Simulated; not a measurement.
**Sc4AlAs: one candidate of a structure search**

The task: take a trial cell of Sc4AlAs to zero force and stress.

Program: an electronic-structure code. Level of theory: DFT PBE, scalar-relativistic, plane waves, PAW. These are calculated values, not measurements.

## 1. The system as given

The structure is tetragonal, space group P4/mmm (No. 123). The conventional cell has a = 4.649 Å, b = 4.649 Å, c = 6.556 Å, α = 90.00°, β = 90.00°, γ = 90.00°. Sc (site symmetry 2mm) has 2 Al at 2.84 Å and 2 As at 2.85 Å and 6 Sc at 3.27 to 3.29 Å in its first shell of neighbours. Al (site symmetry 4/mmm) is surrounded by 8 Sc at 2.84 Å. As (site symmetry 4/mmm) is surrounded by 8 Sc at 2.85 Å.

As a file:

```cif
data_structure
_symmetry_space_group_name_H-M 'P4/mmm'
_symmetry_Int_Tables_number 123
_cell_length_a 4.6491
_cell_length_b 4.6491
_cell_length_c 6.5559
_cell_angle_alpha 90.000
_cell_angle_beta 90.000
_cell_angle_gamma 90.000
_cell_volume 141.70
loop_
_atom_site_label
_atom_site_type_symbol
_atom_site_symmetry_multiplicity
_atom_site_Wyckoff_symbol
_atom_site_fract_x
_atom_site_fract_y
_atom_site_fract_z
_atom_site_occupancy
Sc1 Sc 4 i 0.50000 0.00000 0.74904 1
Al1 Al 1 d 0.50000 0.50000 0.50000 1
As1 As 1 a 0.00000 0.00000 0.00000 1
```

Recipe of the guess: species swapped into a database cell of Mg4SiGe (P4/mmm, No. 123), with Sc on the Mg sites, Al on the Si sites and As on the Ge sites. The dimensions are guesses.

## 2. A first look at the guess

Input file input.yaml:

```yaml
crystal:
  lattice:
    - [4.64912392, 0.0, 0.0]
    - [0.0, 4.64912392, 0.0]
    - [0.0, 0.0, 6.55588438]
  atoms:
    - { symbol: Sc, position: [0.5, 0.0, 0.74903566] }
    - { symbol: Sc, position: [0.0, 0.5, 0.25096434] }
    - { symbol: Sc, position: [0.5, 0.0, 0.25096434] }
    - { symbol: Sc, position: [0.0, 0.5, 0.74903566] }
    - { symbol: Al, position: [0.5, 0.5, 0.5] }
    - { symbol: As, position: [0.0, 0.0, 0.0] }
basis:
  ecutwfc: 420
kpoints:
  mp_grid: { grid: [4, 4, 4] }
hamiltonian:
  xc: pbe
scf:
  occupations: { method: gaussian, width: 0.1 }
  lower_state_search: "off"
output:
  forces: true
  stress: true
  eigenvalues: true
```

Command:

```console
$ dft run input.yaml --threads 1 --pin off --max-ram 2560MiB --backend cpu --events-out ev --progress --plain --runs-dir out
```

Log, cut to the lines that bear on the results:

```text
Warning: RAYON_NUM_THREADS=1 ignored (pool sized by the plan → 1); use --threads N
[...]
Pseudopotentials: kind: paw
Pseudopotential: Sc, paw, valence charge 11, recommended cutoff 420 eV (normal), Sc.paw
Pseudopotential: Al, paw, valence charge 3, recommended cutoff 420 eV (normal), Al.paw
Pseudopotential: As, paw, valence charge 15, recommended cutoff 420 eV (normal), As.paw
Functional definition: PBE
[...]
Crystal: 6 atoms, lattice volume = 141.701 Å³
Basis set: ecut = 420 eV, 2773 PW (Γ), exchange–correlation on 64×64×90 points (8 copies of the dense FFT grid, shifted against one another)
Bands: 38, of which v1, the nominal top of the filled ones, is band 31 counted from 1 (30 counted from 0)
[...]
SCF converged after 8 iterations
Free energy (F): -13939.461227 eV
[...]
E sigma→0 (E₀):  -13939.444646 eV
Entropy (-TS):   -0.033162 eV (-5.527 meV/atom)
Fermi energy:    8.793991 eV
[...]
--- Forces (eV/Å), atoms counted from 1 ---
  atom   1  Sc     0.00000000     0.00000000     0.02478229
  atom   2  Sc     0.00000000     0.00000000    -0.02478229
  atom   3  Sc     0.00000000     0.00000000    -0.02478229
  atom   4  Sc     0.00000000     0.00000000     0.02478229
  atom   5  Al     0.00000000     0.00000000     0.00000000
  atom   6  As    -0.00000000     0.00000000     0.00000000
[...]
--- Stress (GPa, compression-positive) ---
       -0.738934       0.000000       0.000000
        0.000000      -0.738934       0.000000
        0.000000       0.000000      -1.574084
  P = ⅓ Tr σ = -1.0173 GPa (-10.173 kbar)
--- Band table (eV; the first three rows and the last of 18) ---
[...]
```

Run time: 7.6 s. Hardware: 1 thread of AMD EPYC (Zen 3), shared host; peak memory 0.44 GiB.

From the probe: pressure -1.0 GPa, largest force 0.02 eV/Å, gap on this mesh none (metal). The relaxation goes to the converged mesh at once.

## 3. Spin check on a coarse mesh

Input file input.yaml:

```yaml
crystal:
  lattice:
    - [4.64912392, 0.0, 0.0]
    - [0.0, 4.64912392, 0.0]
    - [0.0, 0.0, 6.55588438]
  atoms:
    - { symbol: Sc, position: [0.5, 0.0, 0.74903566], spin: 1.0 }
    - { symbol: Sc, position: [0.0, 0.5, 0.25096434], spin: 1.0 }
    - { symbol: Sc, position: [0.5, 0.0, 0.25096434], spin: 1.0 }
    - { symbol: Sc, position: [0.0, 0.5, 0.74903566], spin: 1.0 }
    - { symbol: Al, position: [0.5, 0.5, 0.5] }
    - { symbol: As, position: [0.0, 0.0, 0.0] }
basis:
  ecutwfc: 420
kpoints:
  mp_grid: { grid: [4, 4, 4] }
hamiltonian:
  xc: pbe
scf:
  occupations: { method: gaussian, width: 0.1 }
  lower_state_search: "off"
output:
  forces: true
  stress: true
  eigenvalues: true
  populations: true
magnetization:
  spin_polarized: true
```

Command:

```console
$ dft run input.yaml --threads 1 --pin off --max-ram 2560MiB --backend cpu --events-out ev --progress --plain --runs-dir out
```

Log, cut to the lines that bear on the results:

```text
[...]
SCF converged after 18 iterations
Magnetization: 0.0001 μB (31.0001 up, 30.9999 down)
Absolute magnetization: 0.0001 μB (∫|ρ↑−ρ↓|, with the PAW one-centre terms)
Spin contamination: 0.0000 ħ² per cell (⟨S²⟩ above its minimum at these occupations)
[...]
        0.000000       0.000000      -1.574050
  P = ⅓ Tr σ = -1.0173 GPa (-10.173 kbar)
--- Band table (eV; the first three rows and the last of 36) ---
[...]
--- Löwdin populations: 6 sites ---
  site symbol       q [e]    m [muB]
     0     Sc     10.4034     0.0000
     1     Sc     10.4034     0.0000
     2     Sc     10.4034     0.0000
     3     Sc     10.4034     0.0000
     4     Al      4.2040    -0.0000
     5     As     15.7612    -0.0000
  spilling = 0.006791 (of n_electrons = 62.000000)
```

It took 38 s on 1 thread of AMD EPYC (Zen 3), shared host; peak memory 0.52 GiB.

Site by site:

```tsv
atom	Löwdin electrons
Sc1	10.40
Sc2	10.40
Sc3	10.40
Sc4	10.40
Al5	4.20
As6	15.76
```

The Löwdin counts miss 0.42 of the 62 electrons, which the atomic orbitals do not span, so they are no charges.

The same cell is solved with trial moments on Sc. The largest site moment that stays is 0.00 μB and the cell's total 0.00 μB. The workflow keeps spin only above 0.25 μB on a site, so the next run goes without spin.

(Part 1 of 3 ends here.)
